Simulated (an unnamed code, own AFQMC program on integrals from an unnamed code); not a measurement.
# SiH₂Br (doublet): quantum Monte Carlo beside coupled cluster at distance Br1–H2 along a hydrogen transfer = 1.421 Å, cc-pVTZ

Aim: compute SiH₂Br (doublet) with auxiliary-field quantum Monte Carlo on the same integrals as coupled cluster, and set the energies side by side.

Computed with the unnamed code, Gaussian basis, and an in-house AFQMC program on its integrals; all values are calculated. Level: cc-pVTZ, frozen cores.

The runs, in order: PBE (unrestricted); CCSD(T) on UHF; r2SCAN (unrestricted); PBE0 (unrestricted); B3LYP (unrestricted); CCSDT(Q) on UHF; CCSD(T) on UHF; wB97M-V (unrestricted); B2PLYP (unrestricted); CCSD(T) on UHF; Phaseless AFQMC, CISD trial on UHF.

**1. The geometry**

The geometry derives from fragments relaxed apart (PBE0/def2-TZVP) and kept rigid, so it is no stationary point. A hydrogen atom is moved between rigid fragments. No spin-orbit coupling is included. The filled d shell of Br may be among the frozen orbitals whatever the setting's name suggests; the logs give the count.

4 atoms, charge 0, spin multiplicity 2.

Atoms are counted from 1 here; the program's logs count them from 0.

Bond lengths: Br1–H2 1.421 Å, Si3–H4 1.532 Å.

**2. PBE (unrestricted)**

The input, in.yaml:

```yaml
crystal:
  periodic: [false, false, false]
  atoms:
    - {symbol: Br, position_ang: [-2.289259, 0.369878, 0.000000]}
    - {symbol: H, position_ang: [-0.868659, 0.369878, 0.000000]}
    - {symbol: Si, position_ang: [1.380741, 0.369878, 0.000000]}
    - {symbol: H, position_ang: [1.777176, -1.109635, 0.000000]}
basis:
  gaussian: {orbitals: cc-pVTZ}
magnetization: {spin_polarized: true, initial_magnetization: 1}
hamiltonian: {xc: {name: PBE}}
output: {orbitals: {seedname: orbitals}}
```

Launch:

```sh
> dft run in.yaml --threads 1 --pin off --events-out ev --progress --plain --max-ram 5632MiB --backend cpu
```

Log:

```text
Functional definition: PBE
  name "PBE"
  cite "Perdew, Burke & Ernzerhof, Phys. Rev. Lett. 77, 3865 (1996) doi:10.1103/PhysRevLett.77.3865"
  parent pbe
  parameter kappa = 0.804
  parameter beta = 0.06672455060314922
  exchange = pbe_x(kappa = kappa, mu = beta*pi^2/3)
  correlation = pbe_c(beta = beta)
769 factors; their error is unknown
mean field evaluation 1: about -77939.7319 eV, gradient 1.0e1 eV
mean field evaluation 2: about -77939.8873 eV, gradient 8.9e0 eV
mean field evaluation 4: about -77940.5267 eV, gradient 3.9e-1 eV
mean field evaluation 8: about -77940.5015 eV, gradient 2.7e-2 eV
mean field evaluation 16: about -77940.5015 eV, gradient 5.6e-5 eV
mean field evaluation 32: about -77940.3519 eV, gradient 3.9e-1 eV
mean field -77940.50152441 eV, -2864.2606010526 hartree, gradient 6.2e-6 eV, S^2 0.754923; 5 other end points of the search recorded, 0 dependent functions left out
reference -77940.50155661 eV, -2864.2606022362 hartree; 26, 25 occupied and 79, 80 virtual orbitals, 769 factors
Total energy: -77940.50155661 eV, -2864.2606022362 hartree
```

It took 7 s on 1 thread of AMD EPYC 7R13 (Zen 3), shared host; peak memory 0.68 GiB.

From the report: ⟨S²⟩ of the determinant 0.755 (pure doublet: 0.75).

**3. CCSD(T) on UHF**

Edit in.yaml of step 2 so:

```diff
@@ -10,3 +10,2 @@
 magnetization: {spin_polarized: true, initial_magnetization: 1}
-hamiltonian: {xc: {name: PBE}}
-output: {orbitals: {seedname: orbitals}}
+correlation: {method: ccsd_t, electrons: outside_noble_gas, hamiltonian_folder: ham}
```

Launch:

```sh
> dft run in.yaml --threads 1 --pin off --events-out ev --progress --plain --max-ram 16896MiB --backend cuda --devices 0, --max-vram 18GiB
```

Log:

```text
Functional definition: HF
  name "HF"
  cite "Fock, Z. Phys. 61, 126 (1930) doi:10.1007/BF01340294"
  parent pbe
  exchange = exact_x
  correlation = 0
637 factors; integrals over basis functions are off by at most 1.3e-3 eV
mean field evaluation 1: about -77890.9570 eV, gradient 9.2e0 eV
mean field evaluation 2: about -77890.9607 eV, gradient 9.2e0 eV
mean field evaluation 4: about -77892.0046 eV, gradient 1.7e0 eV
mean field evaluation 8: about -77892.0531 eV, gradient 2.1e-3 eV
mean field evaluation 16: about -77890.9579 eV, gradient 9.2e0 eV
mean field evaluation 32: about -77892.0531 eV, gradient 4.5e-5 eV
mean field evaluation 64: about -77892.0514 eV, gradient 1.3e-1 eV
mean field evaluation 96: about -77892.0528 eV, gradient 9.9e-2 eV
mean field evaluation 128: about -77891.8842 eV, gradient 3.2e0 eV
mean field evaluation 160: about -77891.9431 eV, gradient 1.7e-1 eV
mean field evaluation 192: about -77889.8257 eV, gradient 3.2e-1 eV
mean field evaluation 224: about -77889.6888 eV, gradient 2.1e0 eV
mean field evaluation 256: about -77891.9471 eV, gradient 3.8e-2 eV
mean field evaluation 288: about -77891.9352 eV, gradient 2.5e-1 eV
mean field evaluation 320: about -77889.8585 eV, gradient 9.3e-1 eV
mean field evaluation 352: about -77889.1084 eV, gradient 2.6e0 eV
mean field evaluation 384: about -77892.0531 eV, gradient 1.8e-3 eV
mean field evaluation 416: about -77889.8024 eV, gradient 3.2e-4 eV
mean field evaluation 448: about -77887.0687 eV, gradient 8.5e0 eV
mean field -77892.05313166 eV, -2862.4801554585 hartree, gradient 5.8e-9 eV, S^2 0.776326; 13 other end points of the search recorded, 0 dependent functions left out
determinant -77892.05313166 eV, -2862.4801554585 hartree, with singles and doubles -77900.38832220 eV, -2862.7864680612 hartree
determinant -77891.95729274 eV, -2862.4766334433 hartree, with singles and doubles -77900.26113500 eV, -2862.7817940177 hartree
determinant -77889.82972472 eV, -2862.3984467606 hartree, with singles and doubles -77897.93871205 eV, -2862.6964465485 hartree
determinant -77889.80239934 eV, -2862.3974425714 hartree, with singles and doubles -77897.91829485 eV, -2862.6956962304 hartree
determinant -77889.71085802 eV, -2862.3940784901 hartree, with singles and doubles -77897.77492234 eV, -2862.6904273876 hartree
determinant -77888.65144305 eV, -2862.3551457080 hartree, with singles and doubles -77897.07366344 eV, -2862.6646565986 hartree
determinant -77892.05313166 eV, -2862.4801554585 hartree, with singles and doubles -77900.29479597 eV, -2862.7830310355 hartree
determinant -77891.95729274 eV, -2862.4766334433 hartree, with singles and doubles -77900.17912270 eV, -2862.7787801212 hartree
19 core orbitals not correlated: weight in the atoms' cores, before any rotation towards them, 1.000 or more for the frozen orbitals, at most 0.000 for the correlated occupied ones
reference -77892.05313166 eV, -2862.4801554585 hartree; 7, 6 occupied and 79, 80 virtual orbitals, 637 factors
second order -7.12717269 eV of doubles, -0.00000000 eV of singles
cycle   1  -8.24166551 eV  change   -1.2e-6 eV  update   3.0e-6
perturbative correction -0.28658312 eV, -0.0105317354 hartree
Total energy: -77900.58138028 eV, -2862.7935628149 hartree
```

Run time: 17 s. Hardware: 1 × NVIDIA H100 80GB HBM3 with 1 thread of AMD EPYC 7R13 (Zen 3), shared host; peak host memory 0.83 GiB.

From the report: ⟨S²⟩ of the determinant 0.776 (pure doublet: 0.75); correlation -8.5282 eV; T1 0.014; largest double amplitude 0.07.

This run also writes the integrals to the folder ham.

**4. r2SCAN (unrestricted)**

Edit in.yaml of step 3 so:

```diff
@@ -10,2 +10,2 @@
 magnetization: {spin_polarized: true, initial_magnetization: 1}
-correlation: {method: ccsd_t, electrons: outside_noble_gas, hamiltonian_folder: ham}
+hamiltonian: {xc: {name: r2SCAN}}
```

Launch:

```sh
> dft run in.yaml --threads 1 --pin off --events-out ev --progress --plain --max-ram 5632MiB --backend cpu
```

Log:

```text
Functional definition: r2SCAN
  name "r2SCAN"
  cite "Furness, Kaplan, Ning, Perdew & Sun, J. Phys. Chem. Lett. 11, 8208 (2020) doi:10.1021/acs.jpclett.0c02405"
  cite "Furness, Kaplan, Ning, Perdew & Sun, J. Phys. Chem. Lett. 11, 9248 (2020) doi:10.1021/acs.jpclett.0c03077"
  parent r2scan
  parameter k0 = 0.174
  parameter k1 = 0.065
  parameter a1 = 4.9479
  exchange = r2scan_x(k0 = k0, k1 = k1, a1 = a1)
  correlation = r2scan_c
769 factors; their error is unknown
mean field evaluation 1: about -77953.2856 eV, gradient 8.8e0 eV
mean field evaluation 2: about -77953.5216 eV, gradient 7.3e0 eV
mean field evaluation 4: about -77953.9162 eV, gradient 4.0e-1 eV
mean field evaluation 8: about -77953.8885 eV, gradient 2.5e-2 eV
mean field evaluation 16: about -77953.8885 eV, gradient 7.0e-5 eV
mean field evaluation 32: about -77953.7304 eV, gradient 1.7e-5 eV
mean field -77953.88850481 eV, -2864.7525635084 hartree, gradient 3.6e-6 eV, S^2 0.760514; 5 other end points of the search recorded, 0 dependent functions left out
reference -77953.88851608 eV, -2864.7525639227 hartree; 26, 25 occupied and 79, 80 virtual orbitals, 769 factors
Total energy: -77953.88851608 eV, -2864.7525639227 hartree
```

Run time: 17 s. Hardware: 1 thread of AMD EPYC 7R13 (Zen 3), shared host; peak memory 0.68 GiB.

From the report: ⟨S²⟩ of the determinant 0.761 (pure doublet: 0.75).

**5. PBE0 (unrestricted)**

Edit in.yaml of step 4 so:

```diff
@@ -10,2 +10,3 @@
 magnetization: {spin_polarized: true, initial_magnetization: 1}
-hamiltonian: {xc: {name: r2SCAN}}
+hamiltonian: {xc: {name: PBE0}}
+output: {orbitals: {seedname: orbitals}}
```

The command is unchanged.

Log:

```text
Functional definition: PBE0
  name "PBE0"
  cite "Adamo & Barone, J. Chem. Phys. 110, 6158 (1999) doi:10.1063/1.478522"
  cite "Perdew, Burke & Ernzerhof, Phys. Rev. Lett. 77, 3865 (1996) doi:10.1103/PhysRevLett.77.3865"
  parent pbe
  parameter a = 0.25
  parameter kappa = 0.804
  parameter beta = 0.06672455060314922
  exchange = (1 - a)*pbe_x(kappa = kappa, mu = beta*pi^2/3) + a*exact_x
  correlation = pbe_c(beta = beta)
817 factors; their error is unknown
mean field evaluation 1: about -77942.9007 eV, gradient 7.6e0 eV
mean field evaluation 2: about -77943.2208 eV, gradient 5.5e0 eV
mean field evaluation 4: about -77943.4173 eV, gradient 3.2e-1 eV
mean field evaluation 8: about -77943.6755 eV, gradient 1.8e-1 eV
mean field evaluation 16: about -77943.6756 eV, gradient 4.6e-5 eV
mean field evaluation 32: about -77943.6756 eV, gradient 6.1e-6 eV
mean field -77943.67555623 eV, -2864.3772445706 hartree, gradient 6.1e-6 eV, S^2 0.757572; 2 other end points of the search recorded, 0 dependent functions left out
reference -77943.67558062 eV, -2864.3772454669 hartree; 26, 25 occupied and 79, 80 virtual orbitals, 817 factors
Total energy: -77943.67558062 eV, -2864.3772454669 hartree
```

It took 7 s on 1 thread of AMD EPYC 7R13 (Zen 3), shared host; peak memory 0.68 GiB.

From the report: ⟨S²⟩ of the determinant 0.758 (pure doublet: 0.75).

**6. B3LYP (unrestricted)**

Edit in.yaml of step 5 so:

```diff
@@ -10,3 +10,2 @@
 magnetization: {spin_polarized: true, initial_magnetization: 1}
-hamiltonian: {xc: {name: PBE0}}
-output: {orbitals: {seedname: orbitals}}
+hamiltonian: {xc: {name: B3LYP}}
```

The command is unchanged.

Log:

```text
Functional definition: B3LYP
  name "B3LYP"
  cite "Stephens, Devlin, Chabalowski & Frisch, J. Phys. Chem. 98, 11623 (1994) doi:10.1021/j100096a001"
  cite "Becke, Phys. Rev. A 38, 3098 (1988) doi:10.1103/PhysRevA.38.3098"
  cite "Lee, Yang & Parr, Phys. Rev. B 37, 785 (1988) doi:10.1103/PhysRevB.37.785"
  cite "Vosko, Wilk & Nusair, Can. J. Phys. 58, 1200 (1980) doi:10.1139/p80-159"
  parameter a0 = 0.2
  parameter ax = 0.72
  parameter ac = 0.81
  exchange = (1 - a0 - ax)*slater_x + ax*b88_x + a0*exact_x
  correlation = (1 - ac)*vwn_rpa_c + ac*lyp_c
808 factors; their error is unknown
mean field evaluation 1: about -77955.9092 eV, gradient 8.4e0 eV
mean field evaluation 2: about -77956.2233 eV, gradient 6.3e0 eV
mean field evaluation 4: about -77956.4905 eV, gradient 3.1e-1 eV
mean field evaluation 8: about -77956.6913 eV, gradient 1.6e-1 eV
mean field evaluation 16: about -77956.6913 eV, gradient 1.5e-5 eV
mean field evaluation 32: about -77956.5419 eV, gradient 3.5e-1 eV
mean field -77956.69130395 eV, -2864.8555644771 hartree, gradient 4.3e-6 eV, S^2 0.755237; 5 other end points of the search recorded, 0 dependent functions left out
reference -77956.69152208 eV, -2864.8555724932 hartree; 26, 25 occupied and 79, 80 virtual orbitals, 808 factors
Total energy: -77956.69152208 eV, -2864.8555724932 hartree
```

It took 10 s on 1 thread of AMD EPYC 7R13 (Zen 3), shared host; peak memory 0.68 GiB.

From the report: ⟨S²⟩ of the determinant 0.755 (pure doublet: 0.75).

**7. CCSDT(Q) on UHF**

Edit in.yaml of step 6 so:

```diff
@@ -10,2 +10,2 @@
 magnetization: {spin_polarized: true, initial_magnetization: 1}
-hamiltonian: {xc: {name: B3LYP}}
+correlation: {method: ccsdt_q, electrons: outside_noble_gas}
```

Launch:

```sh
> dft run in.yaml --threads 1 --pin off --events-out ev --progress --plain --max-ram 16896MiB --backend cuda --devices 0, --max-vram 18GiB
```

Log:

```text
Functional definition: HF
  name "HF"
  cite "Fock, Z. Phys. 61, 126 (1930) doi:10.1007/BF01340294"
  parent pbe
  exchange = exact_x
  correlation = 0
1214 factors; integrals over basis functions are off by at most 2.1e-7 eV
mean field evaluation 1: about -77890.9559 eV, gradient 9.2e0 eV
mean field evaluation 2: about -77890.9604 eV, gradient 9.2e0 eV
mean field evaluation 4: about -77892.0046 eV, gradient 1.7e0 eV
mean field evaluation 8: about -77892.0532 eV, gradient 2.1e-3 eV
mean field evaluation 16: about -77892.0485 eV, gradient 2.0e-1 eV
mean field evaluation 32: about -77892.0532 eV, gradient 5.7e-6 eV
mean field evaluation 64: about -77892.0531 eV, gradient 1.4e-2 eV
mean field evaluation 96: about -77891.9573 eV, gradient 1.8e-4 eV
mean field evaluation 128: about -77891.8708 eV, gradient 1.4e0 eV
mean field evaluation 160: about -77889.8295 eV, gradient 6.9e-2 eV
mean field evaluation 192: about -77889.7124 eV, gradient 4.7e-1 eV
mean field evaluation 224: about -77891.8505 eV, gradient 1.1e0 eV
mean field evaluation 256: about -77891.9458 eV, gradient 5.7e-2 eV
mean field evaluation 288: about -77889.8024 eV, gradient 1.5e-2 eV
mean field evaluation 320: about -77888.6514 eV, gradient 5.5e-2 eV
mean field evaluation 352: about -77889.8297 eV, gradient 3.9e-2 eV
mean field evaluation 384: about -77889.7106 eV, gradient 1.2e-1 eV
mean field evaluation 416: about -77887.6047 eV, gradient 4.5e-1 eV
mean field -77892.05316751 eV, -2862.4801567761 hartree, gradient 7.8e-6 eV, S^2 0.776326; 13 other end points of the search recorded, 0 dependent functions left out
determinant -77892.05316751 eV, -2862.4801567761 hartree, with singles and doubles -77900.38838739 eV, -2862.7864704570 hartree
determinant -77891.95733803 eV, -2862.4766351077 hartree, with singles and doubles -77900.26120922 eV, -2862.7817967452 hartree
determinant -77889.82977468 eV, -2862.3984485967 hartree, with singles and doubles -77897.93878763 eV, -2862.6964493262 hartree
determinant -77889.80245203 eV, -2862.3974445078 hartree, with singles and doubles -77897.91836051 eV, -2862.6956986432 hartree
determinant -77889.71090868 eV, -2862.3940803515 hartree, with singles and doubles -77897.77499512 eV, -2862.6904300625 hartree
determinant -77888.65148587 eV, -2862.3551472814 hartree, with singles and doubles -77897.07368499 eV, -2862.6646573905 hartree
determinant -77892.05316751 eV, -2862.4801567761 hartree, with singles and doubles -77900.29482648 eV, -2862.7830321567 hartree
determinant -77891.95733803 eV, -2862.4766351077 hartree, with singles and doubles -77900.17916290 eV, -2862.7787815987 hartree
19 core orbitals not correlated: weight in the atoms' cores, before any rotation towards them, 1.000 or more for the frozen orbitals, at most 0.000 for the correlated occupied ones
reference -77892.05316751 eV, -2862.4801567761 hartree; 7, 6 occupied and 79, 80 virtual orbitals, 1214 factors
second order -7.12721263 eV of doubles, -0.00000000 eV of singles
cycle   1  -7.90139317 eV  change   -7.7e-1 eV  update   8.6e-2
cycle   2  -8.49565919 eV  change   -5.9e-1 eV  update   3.9e-2
cycle   3  -8.58618966 eV  change   -9.1e-2 eV  update   1.7e-2
cycle   4  -8.55708906 eV  change    2.9e-2 eV  update   6.8e-3
cycle   5  -8.56039404 eV  change   -3.3e-3 eV  update   3.4e-3
cycle   6  -8.56315807 eV  change   -2.8e-3 eV  update   1.4e-3
cycle   7  -8.56310785 eV  change    5.0e-5 eV  update   9.1e-4
cycle   8  -8.56290584 eV  change    2.0e-4 eV  update   4.0e-4
cycle   9  -8.56318513 eV  change   -2.8e-4 eV  update   2.3e-4
cycle  10  -8.56319219 eV  change   -7.1e-6 eV  update   1.2e-4
cycle  11  -8.56305385 eV  change    1.4e-4 eV  update   7.6e-5
cycle  12  -8.56310806 eV  change   -5.4e-5 eV  update   5.2e-5
cycle  13  -8.56310083 eV  change    7.2e-6 eV  update   2.8e-5
cycle  14  -8.56312039 eV  change   -2.0e-5 eV  update   1.7e-5
cycle  15  -8.56313846 eV  change   -1.8e-5 eV  update   9.3e-6
cycle  16  -8.56314092 eV  change   -2.5e-6 eV  update   4.8e-6
cycle  17  -8.56313950 eV  change    1.4e-6 eV  update   2.8e-6
cycle  18  -8.56313951 eV  change   -1.2e-8 eV  update   1.8e-6
cycle  19  -8.56313929 eV  change    2.2e-7 eV  update   1.1e-6
perturbative correction -0.01138872 eV, -0.0004185277 hartree
Total energy: -77900.62769552 eV, -2862.7952648683 hartree
```

Run time: 37 s. Hardware: 1 × NVIDIA H100 80GB HBM3 with 1 thread of AMD EPYC 7R13 (Zen 3), shared host; peak host memory 1.1 GiB.

From the report: ⟨S²⟩ of the determinant 0.776 (pure doublet: 0.75); correlation -8.5745 eV; T1 0.014; largest double amplitude 0.08.

**8. CCSD(T) on UHF**

Edit in.yaml of step 7 so:

```diff
@@ -8,4 +8,4 @@
 basis:
-  gaussian: {orbitals: cc-pVTZ}
+  gaussian: {orbitals: def2-TZVPP}
 magnetization: {spin_polarized: true, initial_magnetization: 1}
-correlation: {method: ccsdt_q, electrons: outside_noble_gas}
+correlation: {method: ccsd_t, electrons: outside_noble_gas}
```

The command is unchanged.

Log:

```text
Functional definition: HF
  name "HF"
  cite "Fock, Z. Phys. 61, 126 (1930) doi:10.1007/BF01340294"
  parent pbe
  exchange = exact_x
  correlation = 0
724 factors; integrals over basis functions are off by at most 9.0e-4 eV
mean field evaluation 1: about -77889.5646 eV, gradient 9.2e0 eV
mean field evaluation 2: about -77889.5674 eV, gradient 9.2e0 eV
mean field evaluation 4: about -77890.6032 eV, gradient 1.8e0 eV
mean field evaluation 8: about -77890.6532 eV, gradient 3.1e-3 eV
mean field evaluation 16: about -77890.6012 eV, gradient 1.8e0 eV
mean field evaluation 32: about -77890.6532 eV, gradient 2.2e-5 eV
mean field evaluation 64: about -77890.6528 eV, gradient 2.2e-2 eV
mean field evaluation 96: about -77890.5600 eV, gradient 2.3e-1 eV
mean field evaluation 128: about -77890.5462 eV, gradient 6.3e-2 eV
mean field evaluation 160: about -77890.5477 eV, gradient 4.8e-2 eV
mean field evaluation 192: about -77888.4275 eV, gradient 1.1e-2 eV
mean field evaluation 224: about -77888.3038 eV, gradient 1.1e-1 eV
mean field evaluation 256: about -77890.5130 eV, gradient 1.4e0 eV
mean field evaluation 288: about -77888.0842 eV, gradient 4.8e0 eV
mean field evaluation 320: about -77888.3038 eV, gradient 6.8e-4 eV
mean field evaluation 352: about -77890.6531 eV, gradient 3.3e-2 eV
mean field evaluation 384: about -77888.3990 eV, gradient 3.4e-2 eV
mean field evaluation 416: about -77886.2524 eV, gradient 2.3e0 eV
mean field -77890.65317546 eV, -2862.4287080173 hartree, gradient 3.0e-6 eV, S^2 0.777151; 13 other end points of the search recorded, 0 dependent functions left out
determinant -77890.65317546 eV, -2862.4287080173 hartree, with singles and doubles -77899.03020534 eV, -2862.7365581873 hartree
determinant -77890.55873295 eV, -2862.4252373190 hartree, with singles and doubles -77898.90196581 eV, -2862.7318454711 hartree
determinant -77888.42748251 eV, -2862.3469153098 hartree, with singles and doubles -77896.57679109 eV, -2862.6463968763 hartree
determinant -77888.39897320 eV, -2862.3458676120 hartree, with singles and doubles -77896.55580217 eV, -2862.6456255477 hartree
determinant -77888.30384357 eV, -2862.3423716626 hartree, with singles and doubles -77896.40867677 eV, -2862.6402187891 hartree
determinant -77887.25131707 eV, -2862.3036920273 hartree, with singles and doubles -77895.72151835 eV, -2862.6149661830 hartree
determinant -77890.65317546 eV, -2862.4287080173 hartree, with singles and doubles -77898.93002942 eV, -2862.7328767899 hartree
determinant -77890.55873295 eV, -2862.4252373190 hartree, with singles and doubles -77898.81459358 eV, -2862.7286346010 hartree
19 core orbitals not correlated: weight in the atoms' cores, before any rotation towards them, 1.000 or more for the frozen orbitals, at most 0.000 for the correlated occupied ones
reference -77890.65317546 eV, -2862.4287080173 hartree; 7, 6 occupied and 92, 93 virtual orbitals, 724 factors
second order -7.16407376 eV of doubles, -0.00000000 eV of singles
cycle   1  -8.27685552 eV  change   -1.6e-6 eV  update   3.2e-6
perturbative correction -0.29289679 eV, -0.0107637585 hartree
Total energy: -77899.22292777 eV, -2862.7436406058 hartree
```

Run time: 7.5 s. Hardware: 1 × NVIDIA H100 80GB HBM3 with 1 thread of AMD EPYC 7R13 (Zen 3), shared host; peak host memory 0.85 GiB.

From the report: ⟨S²⟩ of the determinant 0.777 (pure doublet: 0.75); correlation -8.5698 eV; T1 0.014; largest double amplitude 0.07.

(Continued in part 2 of 2.)
